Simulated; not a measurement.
**H₂Br (doublet): correlated methods under varied settings at distance H1–H2 along a hydrogen transfer = 1.090 Å**

What do other methods and options give for H₂Br (doublet) at this geometry, and how long do they take?

Computed with an electronic-structure code, Gaussian basis. Level: the settings change from run to run.

8 further runs of the same task are left out: 8 that didn't finish.

**1. The geometry**

The geometry derives from fragments relaxed apart (PBE0/def2-TZVP) and kept rigid, so it is no stationary point. A hydrogen atom is moved between rigid fragments. No spin-orbit coupling is included. The filled d shell of Br may be among the frozen orbitals whatever the setting's name suggests; the logs give the count.

3 atoms, charge 0, spin multiplicity 2.

Atoms are counted from 1 here; the program's logs count them from 0.

Bond lengths: H2–Br3 1.789 Å.

**2. CCSDT(Q)/B on UHF/6-31G**

Input file in.yaml:

```yaml
crystal:
  periodic: [false, false, false]
  atoms:
    - {symbol: H, position_ang: [0.000000, 0.000000, -1.323000]}
    - {symbol: H, position_ang: [0.000000, 0.000000, -0.233000]}
    - {symbol: Br, position_ang: [0.000000, 0.000000, 1.556000]}
basis:
  gaussian: {orbitals: 6-31G}
magnetization: {spin_polarized: true, initial_magnetization: 1}
correlation: {method: ccsdt_q_b, electrons: outside_noble_gas}
```

Run with:

```bash
dft run in.yaml --threads 1 --pin off --events-out ev --progress --plain --max-ram 2393MiB
```

Standard output, shortened:

```text
Functional definition: HF
  name "HF"
  cite "Fock, Z. Phys. 61, 126 (1930) doi:10.1007/BF01340294"
  parent pbe
[...]
495 factors; integrals over basis functions are off by at most 1.1e-7 eV
[...]
mean field -70018.00975471 eV, -2573.1143985741 hartree, gradient 6.8e-6 eV, S^2 0.836251; 7 other end points of the search recorded, 0 dependent functions left out
determinant -70018.00975471 eV, -2573.1143985741 hartree, with singles and doubles -70019.70252746 eV, -2573.1766068252 hartree
determinant -70016.92445889 eV, -2573.0745146883 hartree, with singles and doubles -70018.59858284 eV, -2573.1360376085 hartree
14 core orbitals not correlated: weight in the atoms' cores, before any rotation towards them, 1.000 or more for the frozen orbitals, at most 0.000 for the correlated occupied ones
reference -70018.00975471 eV, -2573.1143985741 hartree; 5, 4 occupied and 14, 15 virtual orbitals, 495 factors
second order -1.23478814 eV of doubles, -0.00000000 eV of singles
cycle   1  -1.47913730 eV  change   -2.4e-1 eV  update   5.1e-2
[...]
cycle  13  -1.73594348 eV  change    5.9e-8 eV  update   5.0e-7
perturbative correction -0.00031746 eV, -0.0000116664 hartree
Total energy: -70019.74601565 eV, -2573.1782049866 hartree
```

It took 3.9 s on 1 thread of Arm Neoverse V2, shared host.

From the report: ⟨S²⟩ of the determinant 0.836 (pure doublet: 0.75); correlation -1.7363 eV; T1 0.021; largest double amplitude 0.13.

**3. MRCISD+Q(relaxed)(1,2)/6-31G**

Changes to in.yaml since step 2:

```diff
@@ -8,3 +8,3 @@
   gaussian: {orbitals: 6-31G}
-magnetization: {spin_polarized: true, initial_magnetization: 1}
-correlation: {method: ccsdt_q_b, electrons: outside_noble_gas}
+magnetization: {spin_polarized: false, initial_magnetization: 1}
+correlation: {method: fic_mrcisd_q_relaxed, electrons: outside_noble_gas, active_space: {window: {electrons: 1, orbitals: 2}}}
```

Same command.

Standard output, shortened:

```text
Functional definition: HF
  name "HF"
  cite "Fock, Z. Phys. 61, 126 (1930) doi:10.1007/BF01340294"
  parent pbe
[...]
325 factors; integrals over basis functions are off by at most 8.0e-4 eV
[...]
mean field -70017.62727686 eV, -2573.1003427724 hartree, gradient 1.6e-6 eV, S^2 0.750000; 7 other end points of the search recorded, 0 dependent functions left out
reference -70017.62727686 eV, -2573.1003427724 hartree; 19, 18 occupied and 14, 15 virtual orbitals, 325 factors
state -70017.62727686 eV, -2573.1003427724 hartree
contracted CI cycle   1: correlation 0.00000000 eV, 0.0000000000 hartree, residual 1.08e1 eV
contracted CI cycle   2: correlation -1.87595371 eV, -0.0689400272 hartree, residual 2.22e0 eV
contracted CI cycle   3: correlation -2.00700825 eV, -0.0737561926 hartree, residual 7.81e-1 eV
contracted CI cycle   4: correlation -2.02179684 eV, -0.0742996636 hartree, residual 2.41e-1 eV
contracted CI cycle   5: correlation -2.02327292 eV, -0.0743539086 hartree, residual 9.37e-2 eV
contracted CI cycle   6: correlation -2.02355764 eV, -0.0743643718 hartree, residual 4.60e-2 eV
contracted CI cycle   7: correlation -2.02359946 eV, -0.0743659086 hartree, residual 1.20e-2 eV
contracted CI cycle   8: correlation -2.02360207 eV, -0.0743660043 hartree, residual 2.75e-3 eV
contracted CI cycle   9: correlation -2.02360218 eV, -0.0743660086 hartree, residual 6.06e-4 eV
state -70017.62727686 eV, -2573.1003427724 hartree; corrected -70019.78046176 eV, -2573.1794708577 hartree
WARN: 1 active orbitals are nearly empty or full. The corrections depend on them more than the energy does, and are more stable in an active space without them
Total energy: -70019.78046176 eV, -2573.1794708577 hartree
```

Run time: 1.2 s. Hardware: 1 thread of Arm Neoverse V2, shared host.

From the report: 2 determinants; active occupations 1.00, 0.00. The report marks this result as in doubt.

**4. CCSD(T)/6-31G**

Changes to in.yaml since step 3:

```diff
@@ -9,2 +9,5 @@
 magnetization: {spin_polarized: false, initial_magnetization: 1}
-correlation: {method: fic_mrcisd_q_relaxed, electrons: outside_noble_gas, active_space: {window: {electrons: 1, orbitals: 2}}}
+hamiltonian: {xc: {name: PBE0}}
+correlation: {method: ccsd_t, electrons: outside_noble_gas}
+scf: {lower_state_search: full}
+output: {forces: true}
```

Launched as before.

Standard output, shortened:

```text
Functional definition: PBE0
  name "PBE0"
  cite "Adamo & Barone, J. Chem. Phys. 110, 6158 (1999) doi:10.1063/1.478522"
  cite "Perdew, Burke & Ernzerhof, Phys. Rev. Lett. 77, 3865 (1996) doi:10.1103/PhysRevLett.77.3865"
  parent pbe
[...]
325 factors; integrals over basis functions are off by at most 8.0e-4 eV
[...]
mean field -70057.95822978 eV, -2574.5824779547 hartree, gradient 6.8e-6 eV, S^2 0.750000; 5 other end points of the search recorded, 0 dependent functions left out
[...]
14 core orbitals not correlated: weight in the atoms' cores, before any rotation towards them, 1.000 or more for the frozen orbitals, at most 0.000 for the correlated occupied ones
reference -70017.47021315 eV, -2573.0945707874 hartree; 5, 4 occupied and 14, 15 virtual orbitals, 325 factors
second order -1.51475094 eV of doubles, -0.22456043 eV of singles
cycle   1  -2.02385374 eV  change   -2.8e-1 eV  update   5.1e-2
[...]
cycle  12  -2.18402914 eV  change   -4.1e-7 eV  update   4.2e-7
perturbative correction -0.01944741 eV, -0.0007146793 hartree
[...]
Total energy: -70019.67368971 eV, -2573.1755470573 hartree
Atom 0 at     0.000000     0.000000    -1.323000 Å, force     0.000000     0.000000     2.302848 eV/Å
Atom 1 at     0.000000     0.000000    -0.233000 Å, force    -0.000000     0.000000    -2.234023 eV/Å
Atom 2 at     0.000000     0.000000     1.556000 Å, force     0.000000    -0.000000    -0.068826 eV/Å
Dipole moment:    -0.000000     0.000000    -0.235153 e Å
```

Run time: 3.2 s. Hardware: 1 thread of Arm Neoverse V2, shared host.

From the report: correlation -2.2035 eV; T1 0.029; largest double amplitude 0.13. The orbitals are Kohn-Sham ones, so correlation energy and T1 don't compare with those on Hartree-Fock orbitals.

**5. MRCISD+Q(relaxed)(9,6)/6-31G**

Input file in.yaml:

```yaml
crystal:
  periodic: [false, false, false]
  atoms:
    - {symbol: H, position_ang: [0.000000, 0.000000, -1.323000]}
    - {symbol: H, position_ang: [0.000000, 0.000000, -0.233000]}
    - {symbol: Br, position_ang: [0.000000, 0.000000, 1.556000]}
basis:
  gaussian: {orbitals: 6-31G, fitting: {mean_field: def2-universal-jkfit}}
magnetization: {spin_polarized: false, initial_magnetization: 1}
correlation: {method: fic_mrcisd_q_relaxed, electrons: outside_noble_gas, active_space: {window: {electrons: 9, orbitals: 6}, states: [{multiplicity: 2, weights: [1, 1, 1, 1]}, {multiplicity: 4, weights: [1]}], root: 3}}
scf: {lower_state_search: off}
```

Launched as before.

Standard output, shortened:

```text
Functional definition: HF
  name "HF"
  cite "Fock, Z. Phys. 61, 126 (1930) doi:10.1007/BF01340294"
  parent pbe
[...]
302 factors; integrals over basis functions are off by at most 9.6e-2 eV
[...]
mean field -70017.62410756 eV, -2573.1002263026 hartree, gradient 6.4e-6 eV, S^2 0.750000; 0 other end points of the search recorded, 0 dependent functions left out
reference -70017.62410756 eV, -2573.1002263026 hartree; 19, 18 occupied and 14, 15 virtual orbitals, 302 factors
state -70018.54674750 eV, -2573.1341326950 hartree
state -70017.49031437 eV, -2573.0953094935 hartree
state -70017.48684838 eV, -2573.0951821210 hartree
state -70013.87180269 eV, -2572.9623316422 hartree
contracted CI cycle   1: correlation 0.00000000 eV, 0.0000000000 hartree, residual 9.53e0 eV
contracted CI cycle   2: correlation -1.11038829 eV, -0.0408060170 hartree, residual 1.64e0 eV
[...]
contracted CI cycle   2: correlation -1.21529387 eV, -0.0446612261 hartree, residual 1.66e0 eV
contracted CI cycle   3: correlation -1.28775512 eV, -0.0473241278 hartree, residual 9.12e-1 eV
contracted CI cycle   4: correlation -1.30060266 eV, -0.0477962662 hartree, residual 2.53e-1 eV
contracted CI cycle   5: correlation -1.30229768 eV, -0.0478585568 hartree, residual 1.33e-1 eV
contracted CI cycle   6: correlation -1.30260933 eV, -0.0478700101 hartree, residual 4.10e-2 eV
contracted CI cycle   7: correlation -1.30264253 eV, -0.0478712302 hartree, residual 1.48e-2 eV
contracted CI cycle   8: correlation -1.30264644 eV, -0.0478713739 hartree, residual 4.23e-3 eV
contracted CI cycle   9: correlation -1.30264673 eV, -0.0478713845 hartree, residual 1.16e-3 eV
state -70011.01732044 eV, -2572.8574313541 hartree; corrected -70012.36666921 eV, -2572.9070190070 hartree
Total energy: -70015.07290377 eV, -2573.0064712926 hartree
Checks for a lower state left out: stability, starts, cluster_reference, orbital_swaps, neighbouring_geometries, increment
```

Wall time 1.4 s (1 thread of Arm Neoverse V2, shared host).

From the report: 44 determinants; active occupations (of the averaged states) 2.00, 1.80, 1.79, 1.60, 1.49, 0.32.

**6. MRCISD+Q(relaxed)(1,3)/6-31G**

Input file in.yaml:

```yaml
crystal:
  periodic: [false, false, false]
  atoms:
    - {symbol: H, position_ang: [0.000000, 0.000000, -1.323000]}
    - {symbol: H, position_ang: [0.000000, 0.000000, -0.233000]}
    - {symbol: Br, position_ang: [0.000000, 0.000000, 1.556000]}
basis:
  gaussian: {orbitals: 6-31G}
magnetization: {spin_polarized: false, initial_magnetization: 1}
correlation: {method: fic_mrcisd_q_relaxed, electrons: outside_noble_gas, active_space: {window: {electrons: 1, orbitals: 3}}}
accuracy: high
```

The command is unchanged.

Standard output, shortened:

```text
Functional definition: HF
  name "HF"
  cite "Fock, Z. Phys. 61, 126 (1930) doi:10.1007/BF01340294"
  parent pbe
[...]
482 factors; integrals over basis functions are off by at most 4.3e-9 eV
[...]
mean field -70017.62734572 eV, -2573.1003453029 hartree, gradient 2.7e-8 eV, S^2 0.750000; 7 other end points of the search recorded, 0 dependent functions left out
reference -70017.62734572 eV, -2573.1003453029 hartree; 19, 18 occupied and 14, 15 virtual orbitals, 482 factors
state -70017.62734572 eV, -2573.1003453029 hartree
contracted CI cycle   1: correlation 0.00000000 eV, 0.0000000000 hartree, residual 1.08e1 eV
contracted CI cycle   2: correlation -1.87395958 eV, -0.0688667444 hartree, residual 2.23e0 eV
contracted CI cycle   3: correlation -2.00684868 eV, -0.0737503286 hartree, residual 7.88e-1 eV
contracted CI cycle   4: correlation -2.02190796 eV, -0.0743037469 hartree, residual 2.44e-1 eV
contracted CI cycle   5: correlation -2.02338247 eV, -0.0743579344 hartree, residual 9.26e-2 eV
contracted CI cycle   6: correlation -2.02365854 eV, -0.0743680795 hartree, residual 4.55e-2 eV
contracted CI cycle   7: correlation -2.02369972 eV, -0.0743695928 hartree, residual 1.22e-2 eV
contracted CI cycle   8: correlation -2.02370245 eV, -0.0743696933 hartree, residual 2.78e-3 eV
contracted CI cycle   9: correlation -2.02370257 eV, -0.0743696976 hartree, residual 5.97e-4 eV
contracted CI cycle  10: correlation -2.02370257 eV, -0.0743696978 hartree, residual 1.43e-4 eV
contracted CI cycle  11: correlation -2.02370257 eV, -0.0743696978 hartree, residual 4.06e-5 eV
contracted CI cycle  12: correlation -2.02370257 eV, -0.0743696978 hartree, residual 9.86e-6 eV
contracted CI cycle  13: correlation -2.02370257 eV, -0.0743696978 hartree, residual 2.85e-6 eV
state -70017.62734572 eV, -2573.1003453029 hartree; corrected -70019.78054496 eV, -2573.1794739153 hartree
WARN: 2 active orbitals are nearly empty or full. The corrections depend on them more than the energy does, and are more stable in an active space without them
Total energy: -70019.78054496 eV, -2573.1794739153 hartree
```

Wall time 1.7 s (1 thread of Arm Neoverse V2, shared host).

From the report: 3 determinants; active occupations 1.00, 0.00, 0.00. The report marks this result as in doubt.

**7. CASCI(7,7)/cc-pVDZ**

Input file in.yaml:

```yaml
crystal:
  periodic: [false, false, false]
  atoms:
    - {symbol: H, position_ang: [0.000000, 0.000000, -1.323000]}
    - {symbol: H, position_ang: [0.000000, 0.000000, -0.233000]}
    - {symbol: Br, position_ang: [0.000000, 0.000000, 1.556000]}
basis:
  gaussian: {orbitals: cc-pVDZ}
magnetization: {spin_polarized: false, initial_magnetization: 1}
correlation: {active_space: {window: {electrons: 7, orbitals: 7}, fixed_orbitals: true, states: [{multiplicity: 2, weights: [1, 0.5, 0.5, 1]}]}}
output: {forces: true}
```

Same command.

Standard output, shortened:

```text
Functional definition: HF
  name "HF"
  cite "Fock, Z. Phys. 61, 126 (1930) doi:10.1007/BF01340294"
  parent pbe
[...]
652 factors; integrals over basis functions are off by at most 1.3e-7 eV
[...]
mean field -70026.72519150 eV, -2573.4346849687 hartree, gradient 6.4e-6 eV, S^2 0.750000; 11 other end points of the search recorded, 0 dependent functions left out
reference -70026.72519150 eV, -2573.4346849687 hartree; 19, 18 occupied and 18, 19 virtual orbitals, 652 factors
state -70027.56574743 eV, -2573.4655748290 hartree
state -70026.52781611 eV, -2573.4274315568 hartree
state -70026.52781611 eV, -2573.4274315568 hartree
state -70022.76663688 eV, -2573.2892107695 hartree
[...]
Total energy: -70025.62006681 eV, -2573.3940723851 hartree
Atom 0 at     0.000000     0.000000    -1.323000 Å, force    -0.000000     0.000000     0.327191 eV/Å
Atom 1 at     0.000000     0.000000    -0.233000 Å, force     0.000000    -0.000000    -2.060295 eV/Å
Atom 2 at     0.000000     0.000000     1.556000 Å, force    -0.000000     0.000000     1.733104 eV/Å
Dipole moment:     0.000000    -0.000000    -0.017866 e Å
```

Run time: 1.8 s. Hardware: 1 thread of Arm Neoverse V2, shared host.

From the report: 300 determinants; active occupations (of the averaged states) 1.83, 1.83, 1.70, 1.51, 0.12, 0.01, 0.00.

**8. NEVPT4(SD)(9,7)/def2-SVP**

Input file in.yaml:

```yaml
crystal:
  periodic: [false, false, false]
  atoms:
    - {symbol: H, position_ang: [0.000000, 0.000000, -1.323000]}
    - {symbol: H, position_ang: [0.000000, 0.000000, -0.233000]}
    - {symbol: Br, position_ang: [0.000000, 0.000000, 1.556000]}
basis:
  gaussian: {orbitals: def2-SVP}
magnetization: {spin_polarized: false, initial_magnetization: 1}
correlation: {method: fic_nevpt4_sd, electrons: outside_noble_gas, active_space: {window: {electrons: 9, orbitals: 7}}}
```

Launched as before.

Standard output:

```text
Functional definition: HF
  name "HF"
  cite "Fock, Z. Phys. 61, 126 (1930) doi:10.1007/BF01340294"
  parent pbe
  exchange = exact_x
  correlation = 0
414 factors; integrals over basis functions are off by at most 1.5e-3 eV
mean field evaluation 1: about -70018.4427 eV, gradient 8.1e0 eV
mean field evaluation 2: about -70018.4466 eV, gradient 8.1e0 eV
mean field evaluation 4: about -70018.9202 eV, gradient 9.7e-1 eV
mean field evaluation 8: about -70018.9275 eV, gradient 1.6e-1 eV
mean field evaluation 16: about -70017.6431 eV, gradient 1.1e1 eV
mean field evaluation 32: about -70017.6431 eV, gradient 1.1e1 eV
mean field evaluation 64: about -70018.2378 eV, gradient 2.0e-3 eV
mean field -70018.93109716 eV, -2573.1482572846 hartree, gradient 4.7e-6 eV, S^2 0.750000; 9 other end points of the search recorded, 0 dependent functions left out
reference -70018.93109716 eV, -2573.1482572846 hartree; 19, 18 occupied and 23, 24 virtual orbitals, 414 factors
state -70020.27283513 eV, -2573.1975652456 hartree
state -70020.27283513 eV, -2573.1975652456 hartree; corrected -70023.62726182 eV, -2573.3208381526 hartree
Total energy: -70023.62726182 eV, -2573.3208381526 hartree
```

Wall time 11 s (1 thread of Arm Neoverse V2, shared host).

From the report: 372 determinants; active occupations 2.00, 1.99, 1.99, 1.94, 1.00, 0.06, 0.01.

**9. BCCD(T)/6-31G**

Input file in.yaml:

```yaml
crystal:
  periodic: [false, false, false]
  atoms:
    - {symbol: H, position_ang: [0.000000, 0.000000, -1.323000]}
    - {symbol: H, position_ang: [0.000000, 0.000000, -0.233000]}
    - {symbol: Br, position_ang: [0.000000, 0.000000, 1.556000]}
basis:
  gaussian: {orbitals: 6-31G}
magnetization: {spin_polarized: false, initial_magnetization: 1}
hamiltonian: {xc: {name: B3LYP}}
correlation: {method: bccd_t, electrons: all}
output: {forces: true}
```

The command is unchanged.

Standard output, shortened:

```text
Functional definition: B3LYP
  name "B3LYP"
  cite "Stephens, Devlin, Chabalowski & Frisch, J. Phys. Chem. 98, 11623 (1994) doi:10.1021/j100096a001"
  cite "Becke, Phys. Rev. A 38, 3098 (1988) doi:10.1103/PhysRevA.38.3098"
  cite "Lee, Yang & Parr, Phys. Rev. B 37, 785 (1988) doi:10.1103/PhysRevB.37.785"
  cite "Vosko, Wilk & Nusair, Can. J. Phys. 58, 1200 (1980) doi:10.1139/p80-159"
[...]
325 factors; integrals over basis functions are off by at most 8.0e-4 eV
[...]
mean field -70067.11451798 eV, -2574.9189653396 hartree, gradient 2.2e-6 eV, S^2 0.750000; 2 other end points of the search recorded, 0 dependent functions left out
[...]
reference -70017.40590921 eV, -2573.0922076611 hartree; 19, 18 occupied and 14, 15 virtual orbitals, 325 factors
second order -6.62781910 eV of doubles, -0.35154792 eV of singles
cycle   1  -6.72908116 eV  change    2.5e-1 eV  update   5.6e-2
[...]
cycle  13  -6.94683757 eV  change   -6.0e-7 eV  update   3.8e-7
perturbative correction -0.06768339 eV, -0.0024873186 hartree
[...]
Total energy: -70024.42043017 eV, -2573.3499865518 hartree
Atom 0 at     0.000000     0.000000    -1.323000 Å, force     0.000000     0.000000     2.307309 eV/Å
Atom 1 at     0.000000     0.000000    -0.233000 Å, force    -0.000000    -0.000000    -2.239016 eV/Å
Atom 2 at     0.000000     0.000000     1.556000 Å, force     0.000000     0.000000    -0.068293 eV/Å
Dipole moment:    -0.000000     0.000000    -0.233466 e Å
```

Wall time 10 s (1 thread of Arm Neoverse V2, shared host).

From the report: correlation -7.0145 eV; largest double amplitude 0.12.

**10. All runs side by side**

Where basis and cores are those of an earlier FCI/6-31G run (-70019.7459 eV), and the state is the same kind, the miss against it is given. † marks a result that the program doubts.

| level | correlated | functions | energy (eV) | from FCI (meV) | time |
| --- | --- | --- | --- | --- | --- |
| CCSDT(Q)/B on UHF/6-31G | outside noble gas | 33 | -70019.7460 | -0.1 | 3.9 s |
| MRCISD+Q(relaxed)(1,2)/6-31G † | outside noble gas | 33 | -70019.7805 | -34.5 | 1.2 s |
| CCSD(T)/6-31G (on PBE0 orbitals) | outside noble gas | 33 | -70019.6737 | 72.3 | 3.2 s |
| MRCISD+Q(relaxed)(9,6)/6-31G (excited root 3 of an average) | outside noble gas | 33 | -70015.0729 |  | 1.4 s |
| MRCISD+Q(relaxed)(1,3)/6-31G † | outside noble gas | 33 | -70019.7805 | -34.6 | 1.7 s |
| CASCI(7,7)/cc-pVDZ (mean of several states) |  | 37 | -70025.6201 |  | 1.8 s |
| NEVPT4(SD)(9,7)/def2-SVP | outside noble gas | 42 | -70023.6273 |  | 11 s |
| BCCD(T)/6-31G (on B3LYP orbitals) | all | 33 | -70024.4204 |  | 10 s |

**11. Summary of results**

| quantity | value |
| --- | --- |
| runs | 8 |
| quickest | MRCISD+Q(relaxed)(1,2)/6-31G †, 1.2 s |
| slowest | NEVPT4(SD)(9,7)/def2-SVP, 11 s |

Total energies in different bases, with other cores or another treatment of relativity can't be set against each other. NEVPT4(SD)(9,7)/def2-SVP took 9 times as long as MRCISD+Q(relaxed)(1,2)/6-31G †; the jobs differ in more than the method. Among the correlated runs with a miss given, it spans -35 to +72 meV. Cores frozen from Kohn-Sham orbitals shift the total energy.
